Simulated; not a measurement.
# GaH4+ (singlet): PBE-QIDH, RKS PBE0, RPA-PBE over a scan of the distance Ga1–H2, cc-pVDZ

Aim: run GaH4+ (singlet) with these functionals over a scan of the distance Ga1–H2, and hold them against the top wave-function level at the same points.

The runs use an electronic-structure code, Gaussian basis; cc-pVDZ, all electrons in the functionals, frozen cores in the correlation of double hybrids and RPA.

The runs, in order: PBE-QIDH, RKS PBE0, RPA-PBE, at 1.252 Å; 1.397 Å; 1.527 Å; 1.684 Å; 1.895 Å; 2.126 Å; 2.391 Å; 2.868 Å; 3.333 Å; 4.097 Å; 5.215 Å (not every functional at every point).

35 further runs of the same task are left out: 22 for a known fault of the program, 10 that didn't finish, 3 set aside as unsound or not needed.

**1. What is computed**

The geometry derives from a PBE0/def2-TZVP stationary point (not a proven minimum). One bond is set to the value named and the two fragments are kept rigid. No spin-orbit coupling is included. The filled d shell of Ga may be among the frozen orbitals whatever the setting's name suggests; the logs give the count.

5 atoms, charge 1, spin multiplicity 1.

Atoms are counted from 1 here; the program's logs count them from 0.

Bond lengths: Ga1–H2 1.527 Å, Ga1–H4 1.527 Å, H3–H5 0.765 Å. Angles: H2–Ga1–H4 169.3°.

No dispersion term is added.

The geometry shown and the zero of energy belong to the point 1.527 Å. The yardstick, FCI, and other wave-function levels (R restricted, U unrestricted, valence and pair active spaces) come from earlier runs.

**2. PBE-QIDH, 1.252 Å**

Input file in.yaml:

```yaml
crystal:
  periodic: [false, false, false]
  atoms:
    - {symbol: Ga, position_ang: [0.000000, 0.003747, -0.055545]}
    - {symbol: H, position_ang: [0.000000, 1.250269, -0.172536]}
    - {symbol: H, position_ang: [0.000000, 0.386269, 2.106539]}
    - {symbol: H, position_ang: [0.000000, -1.516926, -0.198266]}
    - {symbol: H, position_ang: [0.000000, -0.378775, 2.106539]}
basis:
  gaussian: {orbitals: cc-pVDZ}
total_charge: 1
hamiltonian: {xc: {name: PBE-QIDH}}
correlation: {electrons: outside_noble_gas}
```

Command:

```console
$ dft run in.yaml --threads 1 --pin off --events-out ev --progress --plain --max-ram 2393MiB
```

What it wrote, cut to the lines that bear on the results:

```text
Functional definition: PBE-QIDH
  name "PBE-QIDH"
  cite "Brémond, Sancho-García, Pérez-Jiménez & Adamo, J. Chem. Phys. 141, 031101 (2014) doi:10.1063/1.4890314"
  cite "Perdew, Burke & Ernzerhof, Phys. Rev. Lett. 77, 3865 (1996) doi:10.1103/PhysRevLett.77.3865"
[...]
492 factors; integrals over basis functions are off by at most 1.5e-3 eV
[...]
mean field -52413.26460086 eV, -1926.1519470949 hartree, gradient 1.1e-6 eV, S^2 0.000000; 0 other end points of the search recorded, 0 dependent functions left out
14 core orbitals not correlated: weight in the atoms' cores, before any rotation towards them, 0.992 or more for the frozen orbitals, at most 0.004 for the correlated occupied ones
reference -52413.26461139 eV, -1926.1519474817 hartree; 3, 3 occupied and 30, 30 virtual orbitals, 492 factors
second order -2.38156396 eV of doubles, -0.00000000 eV of singles
Total energy: -52414.05846604 eV, -1926.1811211022 hartree
```

Run time: 1.2 s. Hardware: 1 thread of Arm Neoverse V1, shared host.

**3. PBE-QIDH, 1.397 Å**

Input file in.yaml:

```yaml
crystal:
  periodic: [false, false, false]
  atoms:
    - {symbol: Ga, position_ang: [0.000000, 0.001774, -0.055360]}
    - {symbol: H, position_ang: [0.000000, 1.392661, -0.185900]}
    - {symbol: H, position_ang: [0.000000, 0.384296, 2.106724]}
    - {symbol: H, position_ang: [0.000000, -1.518899, -0.198081]}
    - {symbol: H, position_ang: [0.000000, -0.380748, 2.106724]}
basis:
  gaussian: {orbitals: cc-pVDZ}
total_charge: 1
hamiltonian: {xc: {name: PBE-QIDH}}
correlation: {electrons: outside_noble_gas}
```

Launched as before.

What it wrote, cut to the lines that bear on the results:

```text
Functional definition: PBE-QIDH
  name "PBE-QIDH"
  cite "Brémond, Sancho-García, Pérez-Jiménez & Adamo, J. Chem. Phys. 141, 031101 (2014) doi:10.1063/1.4890314"
  cite "Perdew, Burke & Ernzerhof, Phys. Rev. Lett. 77, 3865 (1996) doi:10.1103/PhysRevLett.77.3865"
[...]
492 factors; integrals over basis functions are off by at most 1.5e-3 eV
[...]
mean field -52414.06481691 eV, -1926.1813544924 hartree, gradient 7.5e-6 eV, S^2 0.000000; 0 other end points of the search recorded, 0 dependent functions left out
14 core orbitals not correlated: weight in the atoms' cores, before any rotation towards them, 0.995 or more for the frozen orbitals, at most 0.003 for the correlated occupied ones
reference -52414.06482742 eV, -1926.1813548784 hartree; 3, 3 occupied and 30, 30 virtual orbitals, 492 factors
second order -2.39734960 eV of doubles, -0.00000000 eV of singles
Total energy: -52414.86394395 eV, -1926.2107218694 hartree
```

It took 1.2 s on 1 thread of Arm Neoverse V1, shared host.

**4. PBE-QIDH, 1.527 Å**

Input file in.yaml:

```yaml
crystal:
  periodic: [false, false, false]
  atoms:
    - {symbol: Ga, position_ang: [0.000000, 0.000000, -0.055194]}
    - {symbol: H, position_ang: [0.000000, 1.520673, -0.197915]}
    - {symbol: H, position_ang: [0.000000, 0.382522, 2.106890]}
    - {symbol: H, position_ang: [0.000000, -1.520673, -0.197915]}
    - {symbol: H, position_ang: [0.000000, -0.382522, 2.106890]}
basis:
  gaussian: {orbitals: cc-pVDZ}
total_charge: 1
hamiltonian: {xc: {name: PBE-QIDH}}
correlation: {electrons: outside_noble_gas}
```

Same command.

What it wrote, cut to the lines that bear on the results:

```text
Functional definition: PBE-QIDH
  name "PBE-QIDH"
  cite "Brémond, Sancho-García, Pérez-Jiménez & Adamo, J. Chem. Phys. 141, 031101 (2014) doi:10.1063/1.4890314"
  cite "Perdew, Burke & Ernzerhof, Phys. Rev. Lett. 77, 3865 (1996) doi:10.1103/PhysRevLett.77.3865"
[...]
492 factors; integrals over basis functions are off by at most 1.5e-3 eV
[...]
mean field -52414.23176224 eV, -1926.1874896199 hartree, gradient 4.0e-6 eV, S^2 0.000000; 0 other end points of the search recorded, 0 dependent functions left out
14 core orbitals not correlated: weight in the atoms' cores, before any rotation towards them, 0.996 or more for the frozen orbitals, at most 0.002 for the correlated occupied ones
reference -52414.23177272 eV, -1926.1874900050 hartree; 3, 3 occupied and 30, 30 virtual orbitals, 492 factors
second order -2.41979274 eV of doubles, -0.00000000 eV of singles
Total energy: -52415.03837030 eV, -1926.2171319194 hartree
```

It took 1.2 s on 1 thread of Arm Neoverse V1, shared host.

**5. PBE-QIDH, 1.684 Å**

Input file in.yaml:

```yaml
crystal:
  periodic: [false, false, false]
  atoms:
    - {symbol: Ga, position_ang: [0.000000, -0.002131, -0.054994]}
    - {symbol: H, position_ang: [0.000000, 1.674500, -0.212352]}
    - {symbol: H, position_ang: [0.000000, 0.380391, 2.107090]}
    - {symbol: H, position_ang: [0.000000, -1.522804, -0.197715]}
    - {symbol: H, position_ang: [0.000000, -0.384653, 2.107090]}
basis:
  gaussian: {orbitals: cc-pVDZ}
total_charge: 1
hamiltonian: {xc: {name: PBE-QIDH}}
correlation: {electrons: outside_noble_gas}
```

Same command.

What it wrote, cut to the lines that bear on the results:

```text
Functional definition: PBE-QIDH
  name "PBE-QIDH"
  cite "Brémond, Sancho-García, Pérez-Jiménez & Adamo, J. Chem. Phys. 141, 031101 (2014) doi:10.1063/1.4890314"
  cite "Perdew, Burke & Ernzerhof, Phys. Rev. Lett. 77, 3865 (1996) doi:10.1103/PhysRevLett.77.3865"
[...]
492 factors; integrals over basis functions are off by at most 1.5e-3 eV
[...]
mean field -52414.04318624 eV, -1926.1805595800 hartree, gradient 1.8e-6 eV, S^2 0.000000; 0 other end points of the search recorded, 0 dependent functions left out
14 core orbitals not correlated: weight in the atoms' cores, before any rotation towards them, 0.997 or more for the frozen orbitals, at most 0.002 for the correlated occupied ones
reference -52414.04319672 eV, -1926.1805599649 hartree; 3, 3 occupied and 30, 30 virtual orbitals, 492 factors
second order -2.45690020 eV of doubles, -0.00000000 eV of singles
Total energy: -52414.86216345 eV, -1926.2106564373 hartree
```

It took 1.2 s on 1 thread of Arm Neoverse V1, shared host.

From 1.527 Å: +17.0 kJ/mol.

**6. PBE-QIDH, 1.895 Å**

Input file in.yaml:

```yaml
crystal:
  periodic: [false, false, false]
  atoms:
    - {symbol: Ga, position_ang: [0.000000, -0.005002, -0.054724]}
    - {symbol: H, position_ang: [0.000000, 1.881706, -0.231799]}
    - {symbol: H, position_ang: [0.000000, 0.377520, 2.107360]}
    - {symbol: H, position_ang: [0.000000, -1.525675, -0.197445]}
    - {symbol: H, position_ang: [0.000000, -0.387524, 2.107360]}
basis:
  gaussian: {orbitals: cc-pVDZ}
total_charge: 1
hamiltonian: {xc: {name: PBE-QIDH}}
correlation: {electrons: outside_noble_gas}
```

Same command.

What it wrote, cut to the lines that bear on the results:

```text
Functional definition: PBE-QIDH
  name "PBE-QIDH"
  cite "Brémond, Sancho-García, Pérez-Jiménez & Adamo, J. Chem. Phys. 141, 031101 (2014) doi:10.1063/1.4890314"
  cite "Perdew, Burke & Ernzerhof, Phys. Rev. Lett. 77, 3865 (1996) doi:10.1103/PhysRevLett.77.3865"
[...]
492 factors; integrals over basis functions are off by at most 1.5e-3 eV
[...]
mean field -52413.44935463 eV, -1926.1587366706 hartree, gradient 4.9e-6 eV, S^2 0.000000; 0 other end points of the search recorded, 0 dependent functions left out
14 core orbitals not correlated: weight in the atoms' cores, before any rotation towards them, 0.998 or more for the frozen orbitals, at most 0.001 for the correlated occupied ones
reference -52413.44936515 eV, -1926.1587370574 hartree; 3, 3 occupied and 30, 30 virtual orbitals, 492 factors
second order -2.52577192 eV of doubles, -0.00000000 eV of singles
Total energy: -52414.29128913 eV, -1926.1896771927 hartree
```

Run time: 1.3 s. Hardware: 1 thread of Arm Neoverse V1, shared host.

From 1.527 Å: +72.1 kJ/mol.

**7. PBE-QIDH, 2.126 Å**

Input file in.yaml:

```yaml
crystal:
  periodic: [false, false, false]
  atoms:
    - {symbol: Ga, position_ang: [0.000000, -0.008145, -0.054429]}
    - {symbol: H, position_ang: [0.000000, 2.108553, -0.253089]}
    - {symbol: H, position_ang: [0.000000, 0.374377, 2.107655]}
    - {symbol: H, position_ang: [0.000000, -1.528818, -0.197150]}
    - {symbol: H, position_ang: [0.000000, -0.390667, 2.107655]}
basis:
  gaussian: {orbitals: cc-pVDZ}
total_charge: 1
magnetization: {spin_polarized: true, initial_magnetization: 0}
hamiltonian: {xc: {name: PBE-QIDH}}
correlation: {electrons: outside_noble_gas}
```

Same command.

What it wrote, cut to the lines that bear on the results:

```text
Functional definition: PBE-QIDH
  name "PBE-QIDH"
  cite "Brémond, Sancho-García, Pérez-Jiménez & Adamo, J. Chem. Phys. 141, 031101 (2014) doi:10.1063/1.4890314"
  cite "Perdew, Burke & Ernzerhof, Phys. Rev. Lett. 77, 3865 (1996) doi:10.1103/PhysRevLett.77.3865"
[...]
492 factors; integrals over basis functions are off by at most 1.5e-3 eV
[...]
mean field -52412.63283632 eV, -1926.1287301764 hartree, gradient 5.6e-6 eV, S^2 0.000000; 2 other end points of the search recorded, 0 dependent functions left out
14 core orbitals not correlated: weight in the atoms' cores, before any rotation towards them, 0.998 or more for the frozen orbitals, at most 0.001 for the correlated occupied ones
reference -52412.63284697 eV, -1926.1287305677 hartree; 3, 3 occupied and 30, 30 virtual orbitals, 492 factors
second order -2.62911507 eV of doubles, -0.00000000 eV of singles
Total energy: -52413.50921866 eV, -1926.1609366333 hartree
```

Wall time 3.2 s (1 thread of Arm Neoverse V1, shared host).

From the report: ⟨S²⟩ of the determinant 0.000 (pure singlet: 0.00).

From 1.527 Å: +147.5 kJ/mol.

**8. PBE-QIDH, 2.391 Å**

Input file in.yaml:

```yaml
crystal:
  periodic: [false, false, false]
  atoms:
    - {symbol: Ga, position_ang: [0.000000, -0.011751, -0.054091]}
    - {symbol: H, position_ang: [0.000000, 2.368787, -0.277513]}
    - {symbol: H, position_ang: [0.000000, 0.370771, 2.107993]}
    - {symbol: H, position_ang: [0.000000, -1.532424, -0.196812]}
    - {symbol: H, position_ang: [0.000000, -0.394273, 2.107993]}
basis:
  gaussian: {orbitals: cc-pVDZ}
total_charge: 1
magnetization: {spin_polarized: true, initial_magnetization: 0}
hamiltonian: {xc: {name: PBE-QIDH}}
correlation: {electrons: outside_noble_gas}
```

Launched as before.

What it wrote, cut to the lines that bear on the results:

```text
Functional definition: PBE-QIDH
  name "PBE-QIDH"
  cite "Brémond, Sancho-García, Pérez-Jiménez & Adamo, J. Chem. Phys. 141, 031101 (2014) doi:10.1063/1.4890314"
  cite "Perdew, Burke & Ernzerhof, Phys. Rev. Lett. 77, 3865 (1996) doi:10.1103/PhysRevLett.77.3865"
[...]
492 factors; integrals over basis functions are off by at most 1.5e-3 eV
[...]
mean field -52411.85339424 eV, -1926.1000862080 hartree, gradient 3.1e-6 eV, S^2 0.442314; 2 other end points of the search recorded, 0 dependent functions left out
14 core orbitals not correlated: weight in the atoms' cores, before any rotation towards them, 0.998 or more for the frozen orbitals, at most 0.001 for the correlated occupied ones
reference -52411.85340531 eV, -1926.1000866151 hartree; 3, 3 occupied and 30, 30 virtual orbitals, 492 factors
second order -2.17479252 eV of doubles, -0.00000000 eV of singles
Total energy: -52412.57833615 eV, -1926.1267273321 hartree
```

Wall time 4.1 s (1 thread of Arm Neoverse V1, shared host).

From the report: ⟨S²⟩ of the determinant 0.442 (pure singlet: 0.00).

From 1.527 Å: +237.4 kJ/mol.

**9. PBE-QIDH, 2.868 Å**

Input file in.yaml:

```yaml
crystal:
  periodic: [false, false, false]
  atoms:
    - {symbol: Ga, position_ang: [0.000000, -0.018241, -0.053482]}
    - {symbol: H, position_ang: [0.000000, 2.837210, -0.321477]}
    - {symbol: H, position_ang: [0.000000, 0.364281, 2.108602]}
    - {symbol: H, position_ang: [0.000000, -1.538914, -0.196203]}
    - {symbol: H, position_ang: [0.000000, -0.400763, 2.108602]}
basis:
  gaussian: {orbitals: cc-pVDZ}
total_charge: 1
magnetization: {spin_polarized: true, initial_magnetization: 0}
hamiltonian: {xc: {name: PBE-QIDH}}
correlation: {electrons: outside_noble_gas}
```

The command is unchanged.

What it wrote, cut to the lines that bear on the results:

```text
Functional definition: PBE-QIDH
  name "PBE-QIDH"
  cite "Brémond, Sancho-García, Pérez-Jiménez & Adamo, J. Chem. Phys. 141, 031101 (2014) doi:10.1063/1.4890314"
  cite "Perdew, Burke & Ernzerhof, Phys. Rev. Lett. 77, 3865 (1996) doi:10.1103/PhysRevLett.77.3865"
[...]
492 factors; integrals over basis functions are off by at most 1.5e-3 eV
[...]
mean field -52411.28460783 eV, -1926.0791836931 hartree, gradient 2.8e-6 eV, S^2 0.849656; 3 other end points of the search recorded, 0 dependent functions left out
14 core orbitals not correlated: weight in the atoms' cores, before any rotation towards them, 0.998 or more for the frozen orbitals, at most 0.002 for the correlated occupied ones
reference -52411.28461947 eV, -1926.0791841207 hartree; 3, 3 occupied and 30, 30 virtual orbitals, 492 factors
second order -1.85812256 eV of doubles, -0.00000000 eV of singles
Total energy: -52411.90399365 eV, -1926.1019457022 hartree
```

Run time: 4.3 s. Hardware: 1 thread of Arm Neoverse V1, shared host.

From the report: ⟨S²⟩ of the determinant 0.850 (pure singlet: 0.00). The determinant is far from a pure spin state, so its energy mixes those of several spin states (harmless only where they are near-degenerate, as at dissociation).

From 1.527 Å: +302.4 kJ/mol.

[end of part 1 of 3]
